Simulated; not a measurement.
# MoS2: a relaxation, part 2 of 3

This session takes MoS2 and sets out to find the bulk's equilibrium cell, then relax bulk Ti.

DFT LDA, scalar-relativistic, plane waves, PAW.

## Step 4: Changing settings: structure, basis.precision f64, lower_state_search off, eigensolver.kind davidson, spin_polarized true

File input.yaml:

```yaml
crystal:
  lattice:
    - [3.12219523, 2.8e-09, 0.0]
    - [-1.5610976174, 2.7039003833, 0.0]
    - [0.0, 0.0, 12.0794414699]
  atoms:
    - { symbol: Mo, position: [0.6666666667, 0.3333333333, 0.25] }
    - { symbol: Mo, position: [0.3333333333, 0.6666666667, 0.75] }
    - { symbol: S, position: [0.6666666667, 0.3333333333, 0.6213370735] }
    - { symbol: S, position: [0.3333333333, 0.6666666667, 0.3786629265] }
    - { symbol: S, position: [0.6666666667, 0.3333333333, 0.8786629265] }
    - { symbol: S, position: [0.3333333333, 0.6666666667, 0.1213370735] }
basis:
  ecutwfc: 420
  precision: f64
kpoints:
  mp_grid: { grid: [12, 12, 2] }
hamiltonian:
  xc: lda
scf:
  occupations: { method: gaussian, width: 0.02 }
  lower_state_search: "off"
  eigensolver: { kind: davidson }
output:
  forces: true
  eigenvalues: true
  stress: true
magnetization:
  spin_polarized: true
```

Launch:

```console
$ dft run input.yaml --threads 8 --pin off --max-ram 28672MiB --backend cpu --events-out ev --progress --plain --runs-dir out
```

Standard output (excerpt; [...] marks lines left out):

```text
Warning: RAYON_NUM_THREADS=8 ignored (pool sized by the plan → 8); use --threads N
band count auto-derived: 36 (N_el = 52.0; filled up to band 26; 32 by the electrons, moments and atoms)
[...]
Pseudopotentials: kind: paw
Pseudopotential: Mo, paw, valence charge 14, recommended cutoff 420 eV (normal), Mo.paw
Pseudopotential: S, paw, valence charge 6, recommended cutoff 420 eV (normal), S.paw
Functional definition: SPW92
[...]
Crystal: 6 atoms, lattice volume = 101.976 Å³
[...]
  atom   3  S      0.00000000    -0.00000000    -0.00017844
  atom   4  S      0.00000000     0.00000000     0.00017844
  atom   5  S      0.00000000    -0.00000000     0.00017844
  atom   6  S      0.00000000     0.00000000    -0.00017844
[...]
--- Stress (GPa, compression-positive) ---
       -0.000090       0.000000       0.000000
        0.000000      -0.000090       0.000000
        0.000000       0.000000      -0.001387
  P = ⅓ Tr σ = -0.0005 GPa (-0.005 kbar)
--- Band table (eV; the first three rows and the last of 76) ---
[...]
```

Run time: 1.3 s. Hardware: 8 threads of Intel Xeon 6975P-C (Granite Rapids), shared host; peak memory 0.6 GiB.

| run | ending | energy change | pressure (GPa) | gap (eV) | force (eV/Å) | cycles | time |
| --- | --- | --- | --- | --- | --- | --- | --- |
| step 3 | converged | 0 | 0.0 | 0.73 | 0.00 | - | 4.8 s |
| variant | converged | 0.0 meV/atom | 0.0 | 0.73 | 0.00 | 12 | 1.3 s |

With the changed arithmetic precision, search for lower states, solver and spin polarisation the energy stays within 0.5 meV/atom: no moment was seeded, so none could form, and both runs end non-magnetic.

## Step 5: Relaxation repeated

File input.yaml:

```yaml
crystal:
  lattice:
    - [3.12219523, 2.8e-09, 0.0]
    - [-1.5610976174, 2.7039003833, 0.0]
    - [0.0, 0.0, 12.0794414699]
  atoms:
    - { symbol: Mo, position: [0.6666666667, 0.3333333333, 0.25] }
    - { symbol: Mo, position: [0.3333333333, 0.6666666667, 0.75] }
    - { symbol: S, position: [0.6666666667, 0.3333333333, 0.6213370735] }
    - { symbol: S, position: [0.3333333333, 0.6666666667, 0.3786629265] }
    - { symbol: S, position: [0.6666666667, 0.3333333333, 0.8786629265] }
    - { symbol: S, position: [0.3333333333, 0.6666666667, 0.1213370735] }
basis:
  ecutwfc: 420
kpoints:
  mp_grid: { grid: [12, 12, 4] }
hamiltonian:
  xc: lda
scf:
  occupations: { method: gaussian, width: 0.02 }
output:
  forces: true
  stress: true
  eigenvalues: true
relax:
  adjacent_minimum: "off"
  f_tol: 0.005
  max_steps: 80
  cell: { stress_tol: 0.05 }
```

Launch:

```console
$ dft run input.yaml --threads 8 --pin off --max-ram 28672MiB --backend cpu --events-out ev --progress --plain --runs-dir out
```

Standard output:

```text
Warning: RAYON_NUM_THREADS=8 ignored (pool sized by the plan → 8); use --threads N
[... 7 set-up lines as earlier in the session ...]
Crystal: 6 atoms, lattice volume = 101.976 Å³
Basis set: ecut = 420 eV, 1997 PW (Γ)
Bands: 32, of which v1, the nominal top of the filled ones, is band 26 counted from 1 (25 counted from 0)
[... 1 set-up line as earlier in the session ...]
Space group: P63/mmc (ITA 194), of the structure as read, at distance tolerance 4.7e-5 Å
k-points: 57 of 576
[... 10 set-up lines as earlier in the session ...]
SCF iter   1: F=—  HF=-13169.778053 eV  |F-HF|=—  |Δ(HF+E_count)|=         —  Δρ=7.73e-3  dr2=2.68e-2  ethr=1.77e-3  ⟨swp⟩=7.2  Hψ=8144  notcnv=0
preconditioner: auto → Resta (q_TF=auto, 2.439 Å⁻¹)  ε∞=8.8  [insulator: Δε(μ)=0.727 eV  Ē_g=7.911 eV  σ=0.020 eV  W_gap=1.00  n_scr=26 (ndim 8)  ℏωp=22.1 eV  f_vac=0.010  D(μ)=0.00/eV (n_scr^D=0)  ε∞_Penn≈8.8]
SCF iter   2: F=—  HF=-13169.779218 eV  |F-HF|=—  |Δ(HF+E_count)|=   1.16e-3  Δρ=4.40e-3  dr2=9.02e-3  ethr=5.16e-5  ⟨swp⟩=2.1  Hψ=3231  notcnv=0  defer=46
SCF iter   3: F=—  HF=-13169.779193 eV  |F-HF|=—  |Δ(HF+E_count)|=   2.46e-5  Δρ=3.53e-4  dr2=2.52e-4  ethr=1.73e-5  ⟨swp⟩=2.1  Hψ=2449  notcnv=0  defer=63
SCF iter   4: F=—  HF=-13169.779162 eV  |F-HF|=—  |Δ(HF+E_count)|=   3.08e-5  Δρ=1.35e-4  dr2=2.69e-5  ethr=4.84e-7  ⟨swp⟩=2.0  Hψ=2514  notcnv=0  defer=63
SCF iter   5: F=—  HF=-13169.779164 eV  |F-HF|=—  |Δ(HF+E_count)|=   1.48e-6  Δρ=3.37e-5  dr2=1.55e-6  ethr=5.17e-8  ⟨swp⟩=2.1  Hψ=2672  notcnv=0  defer=63
SCF iter   6: F=-13169.779164 eV  HF=-13169.779164 eV  |F-HF|=4.40e-10  |Δ(HF+E_count)|=   1.13e-7  Δρ=9.20e-6  dr2=9.18e-8  ethr=1.92e-10  ⟨swp⟩=7.4  Hψ=8285  notcnv=0
SCF 1 converged in 6 iterations: F = -13169.779164 eV  dr2 = 9.18e-8
relax step   1: F+E_penalty+E_count = -13169.77916375 eV  Δ(F+E_penalty+E_count) = +0.000e0 eV  max|allowed force component| = 3.889e-4 eV/Å  Δτ_max = 0.0000 Å  P = -0.003 GPa  Ω = 101.976 Å³  (6 SCF iters, dr2 threshold 1.00e-7 eV, accepted)
[... 2 set-up lines as earlier in the session ...]
iter 1 solved again at ethr=1.76e-7 eV; its pass at ethr=3.10e-3 eV (dr2=9.14e-5 eV) is discarded
SCF iter   1: F=—  HF=-13169.779159 eV  |F-HF|=—  |Δ(HF+E_count)|=         —  Δρ=9.11e-6  dr2=9.44e-8  ethr=1.76e-7  ⟨swp⟩=3.3  Hψ=13596  notcnv=0
preconditioner: auto → Resta (q_TF=auto, 2.439 Å⁻¹)  ε∞=8.7  [insulator: Δε(μ)=0.730 eV  Ē_g=7.932 eV  σ=0.020 eV  W_gap=1.00  n_scr=26 (ndim 8)  ℏωp=22.1 eV  f_vac=0.006  D(μ)=0.00/eV (n_scr^D=0)  ε∞_Penn≈8.7]
SCF iter   2: F=—  HF=-13169.779164 eV  |F-HF|=—  |Δ(HF+E_count)|=   4.27e-6  Δρ=5.79e-6  dr2=3.95e-8  ethr=1.82e-10  ⟨swp⟩=2.4  Hψ=3117  notcnv=0
SCF iter   3: F=—  HF=-13169.779164 eV  |F-HF|=—  |Δ(HF+E_count)|=   9.61e-9  Δρ=1.09e-6  dr2=3.69e-9  ethr=7.59e-11  ⟨swp⟩=2.4  Hψ=2814  notcnv=0
SCF iter   4: F=—  HF=-13169.779164 eV  |F-HF|=—  |Δ(HF+E_count)|=  9.28e-11  Δρ=4.47e-7  dr2=3.98e-10  ethr=7.09e-12  ⟨swp⟩=2.2  Hψ=2436  notcnv=0
iter 5 did not close the SCF: its close was put off for the readings that it lacked (scf_convergence_deferred on its scf_iter line)
SCF iter   5: F=-13169.779164 eV  HF=-13169.779164 eV  |F-HF|=2.00e-11  |Δ(HF+E_count)|=  2.91e-11  Δρ=1.24e-7  dr2=3.12e-11  ethr=1.00e-12  ⟨swp⟩=2.2  Hψ=2437  notcnv=0
SCF iter   6: F=-13169.779164 eV  HF=-13169.779164 eV  |F-HF|=1.82e-12  |Δ(HF+E_count)|=  5.46e-12  Δρ=1.70e-8  dr2=4.28e-13  ethr=1.00e-12  ⟨swp⟩=3.0  Hψ=6247  notcnv=0
SCF 2 converged in 6 iterations: F = -13169.779164 eV  dr2 = 4.28e-13
relax step   2: F+E_penalty+E_count = -13169.77916377 eV  Δ(F+E_penalty+E_count) = -1.286e-8 eV  max|allowed force component| = 4.347e-4 eV/Å  Δτ_max = 0.0000 Å  P = -0.003 GPa  Ω = 101.976 Å³  stress off target by 8.26e-3 GPa  SCF on the basis re-selected at this cell (its energy is not comparable with the rows above)  (6 SCF iters)
basis re-selected at this cell: Δ(F+E_penalty+E_count) = -1.286e-8 eV, ΔP = +0.000 GPa vs the last step (what re-selecting the basis moved, of the pressure what is left beyond the Pulay correction that the steps carried, after the strain that the cell walked since its last selection, with what the two solves' SCF thresholds leave and, on support functions, any second-order correction that the steps lacked; it is no measure of the basis error at this ecutwfc). This SCF's stress stands 8.26e-3 GPa from its target on what of the cell is left free (relax.cell.stress_tol is 5.00e-2 GPa) and its largest allowed force component is 4.35e-4 eV/Å (relax.f_tol is 5.00e-3 eV/Å): within both
SCF converged after 6 iterations
Free energy (F): -13169.779164 eV
Harris-Foulkes:  -13169.779164 eV  (|F-HF|=1.82e-12)
Internal energy: -13169.779164 eV  (E = F + TS)
E sigma→0 (E₀):  -13169.779164 eV
Fermi energy:    11.906308 eV
--- Per-component energies (eV) ---
  E_band       = -284.050438
  E_kinetic    = 1319.582247
  E_local      = -3801.237022  (includes V_loc(G=0)·N_el)
  E_nonlocal   = 412.827034
  E_hartree    = 1457.392272
  E_xc         = -753.984332
  E_vxc        = -813.602096  (∫ρ·V_xc dr)
  E_paw        = -8453.776975  (= ΣΔE_a)
  E_vpaw       = -316.405219  (= ΣTr[D̂ρ^β])
  E_aug_tail   = 0.000047  (compensation charges beyond the density's cutoff)
  E_ewald      = -3352.140857
  E_core_change = 1.558423  (= ΣΔE_core)
  E_smearing   = -0.000000  (= −TS)
  E_closure    = -0.000000  (closes the sum)
  Σ components = -13169.779164   (vs F -13169.779164, Δ=0.00e0)
--- Forces (eV/Å), atoms counted from 1 ---
  atom   1  Mo     0.00000000     0.00000000     0.00000000
  atom   2  Mo    -0.00000000    -0.00000000     0.00000000
  atom   3  S     -0.00000000    -0.00000000    -0.00043470
  atom   4  S      0.00000000     0.00000000     0.00043470
  atom   5  S      0.00000000    -0.00000000     0.00043470
  atom   6  S     -0.00000000     0.00000000    -0.00043470
  max |Σ_I F_I| component: 1.85e-17 eV/Å
--- Stress (GPa, compression-positive) ---
       -0.000399       0.000000       0.000000
        0.000000      -0.000399       0.000000
        0.000000       0.000000      -0.008265
  P = ⅓ Tr σ = -0.0030 GPa (-0.030 kbar)
--- Band table (eV; the first three rows and the last of 57) ---
  k-point 0: bands = ["-49.8550", "-49.8550", "-24.1113", "-24.1111", "-23.8213", "-23.8213", "-23.8213", "-23.8213", "-3.7006", "-3.3624", "-2.4307", "-1.8669", "4.2875", "5.5001", "7.7166", "8.1172", "8.1172", "8.1320", "8.1320", "9.2743", "9.2743", "9.3305", "9.3305", "10.1394", "10.3958", "11.5420", "13.6759", "13.6759", "13.7070", "13.7070", "13.8612", "13.8612"]
  k-point 1: bands = ["-49.8550", "-49.8550", "-24.1113", "-24.1112", "-23.8213", "-23.8213", "-23.8213", "-23.8213", "-3.6635", "-3.4313", "-2.3310", "-1.9395", "4.4244", "5.2512", "8.0463", "8.1193", "8.1193", "8.1297", "8.1297", "9.2825", "9.2825", "9.3223", "9.3223", "9.5314", "10.8597", "11.4724", "13.6760", "13.6760", "13.6943", "13.6943", "13.9009", "13.9009"]
  k-point 2: bands = ["-49.8550", "-49.8550", "-24.1112", "-24.1112", "-23.8213", "-23.8213", "-23.8213", "-23.8213", "-3.5615", "-3.5615", "-2.1234", "-2.1234", "4.7912", "4.7912", "8.1245", "8.1245", "8.1245", "8.1245", "8.7515", "8.7515", "9.3024", "9.3024", "9.3024", "9.3024", "11.2520", "11.2520", "13.6802", "13.6802", "13.6802", "13.6802", "13.9809", "13.9809"]
  k-point 56: bands = ["-49.7994", "-49.7994", "-24.1694", "-24.1694", "-24.1162", "-24.1162", "-24.0038", "-24.0038", "-1.1388", "-1.1388", "-1.1313", "-1.1313", "5.0681", "5.0681", "5.9139", "5.9139", "6.5126", "6.5126", "6.9151", "6.9151", "8.0069", "8.0069", "8.5472", "8.5472", "10.7306", "10.7306", "12.6191", "12.6191", "13.6999", "13.6999", "14.4884", "14.4884"]
--- Relaxed structure (1 steps of the walk, 1 accepted, 1 SCFs on fresh bases) ---
  F+E_penalty+E_count = -13169.77916377 eV   max|allowed force component| = 4.347e-4 eV/Å   (the final SCF, on the basis selected at the relaxed cell)
  cell:  # Å, volume = 101.9759 Å³
    - [3.1221952299684776, 2.7856408055066966e-9, 0.0]
    - [-1.5610976173966742, 2.703900383334479, 0.0]
    - [0.0, 0.0, 12.0794414699]
  atoms:
    - { symbol: Mo, position: [0.6666666666666667, 0.33333333333333337, 0.24999999999999997] }
    - { symbol: Mo, position: [0.3333333333333334, 0.6666666666666667, 0.7499999999999999] }
    - { symbol: S, position: [0.6666666666666667, 0.33333333333333337, 0.6213370734999999] }
    - { symbol: S, position: [0.3333333333333334, 0.6666666666666667, 0.3786629265] }
    - { symbol: S, position: [0.6666666666666667, 0.33333333333333337, 0.8786629265] }
    - { symbol: S, position: [0.3333333333333334, 0.6666666666666667, 0.12133707349999999] }
```

It took 1.7 s on 8 threads of Intel Xeon 6975P-C (Granite Rapids), shared host; peak memory 0.62 GiB.

The steps of the relaxation:

| step | E - E(step 1) (eV/cell) | largest force component (eV/Å) | pressure (GPa) | volume (Å³) |
| --- | --- | --- | --- | --- |
| 1 | 0.0000 | 0.0004 | 0.00 | 101.98 |
| 2 | 0.0000 | 0.0004 | 0.00 | 101.98 |

Step 1 is the start. Step 2 repeats the geometry before it on a plane-wave basis chosen anew for that cell, so its energy need not be comparable with the rows above.

|  | before | after | change |
| --- | --- | --- | --- |
| a (Å) | 3.122 | 3.122 | 0.0 % |
| b (Å) | 3.122 | 3.122 | 0.0 % |
| c (Å) | 12.079 | 12.079 | 0.0 % |
| volume (Å³/atom) | 17.00 | 17.00 | 0.0 % |
| shortest distance (Å) | 2.380 | 2.380 | 0.0 % |
| space group (0.01 Å) | P6_3/mmc | P6_3/mmc | same |

The run keeps the 24 symmetry operations of the start, so it could not have lowered the symmetry.

## Step 6: The film's bulk: Ti

Symmetry: P6_3/mmc, No. 194, hexagonal system. Conventional cell: a = 2.936 Å, b = 2.936 Å, c = 4.641 Å, α = 90.00°, β = 90.00°, γ = 120.00°. Around Ti (site symmetry -6m2) lie 12 Ti at 2.87 to 2.94 Å.

## Step 7: A first look at the start (Ti)

File input.yaml:

```yaml
crystal:
  lattice:
    - [2.93573192, 0.0, 0.0]
    - [-1.46786596, 2.54241842, 0.0]
    - [0.0, 0.0, 4.64085615]
  atoms:
    - { symbol: Ti, position: [0.33333333, 0.66666667, 0.25] }
    - { symbol: Ti, position: [0.66666667, 0.33333333, 0.75] }
basis:
  ecutwfc: 420
kpoints:
  mp_grid: { grid: [6, 6, 4] }
hamiltonian:
  xc: lda
scf:
  occupations: { method: gaussian, width: 0.1 }
output:
  forces: true
  stress: true
  eigenvalues: true
```

Launch:

```console
$ dft run input.yaml --threads 8 --pin off --max-ram 28672MiB --backend cpu --events-out ev --progress --plain --runs-dir out
```

Standard output (excerpt; [...] marks lines left out):

```text
[...]
SCF converged after 6 iterations
Free energy (F): -4900.529288 eV
[...]
E sigma→0 (E₀):  -4900.520860 eV
Entropy (-TS):   -0.016855 eV (-8.428 meV/atom)
Fermi energy:    13.175381 eV
[...]
--- Forces (eV/Å), atoms counted from 1 ---
  atom   1  Ti     0.00000000     0.00000000     0.00000000
  atom   2  Ti     0.00000000    -0.00000000     0.00000000
[...]
--- Stress (GPa, compression-positive) ---
       -8.457761       0.000000       0.000000
        0.000000      -8.457761       0.000000
        0.000000       0.000000      -7.628376
  P = ⅓ Tr σ = -8.1813 GPa (-81.813 kbar)
--- Band table (eV; the first three rows and the last of 21) ---
  k-point 0: bands = ["-43.1182", "-42.9707", "-20.0433", "-19.3729", "-19.3729", "-19.3004", "-19.2665", "-19.2665", "6.9846", "10.4321", "13.8647", "13.8647", "14.0011", "14.0023", "14.3700", "14.3700"]
[...]
```

It took 0.2 s on 8 threads of Intel Xeon 6975P-C (Granite Rapids), shared host; peak memory 0.36 GiB.

From the probe: pressure -8.2 GPa, largest force 0.00 eV/Å, gap on this mesh none (metal). Stress or forces are large, so a loose relaxation on a coarse mesh comes first.

(Continued in part 3 of 3.)
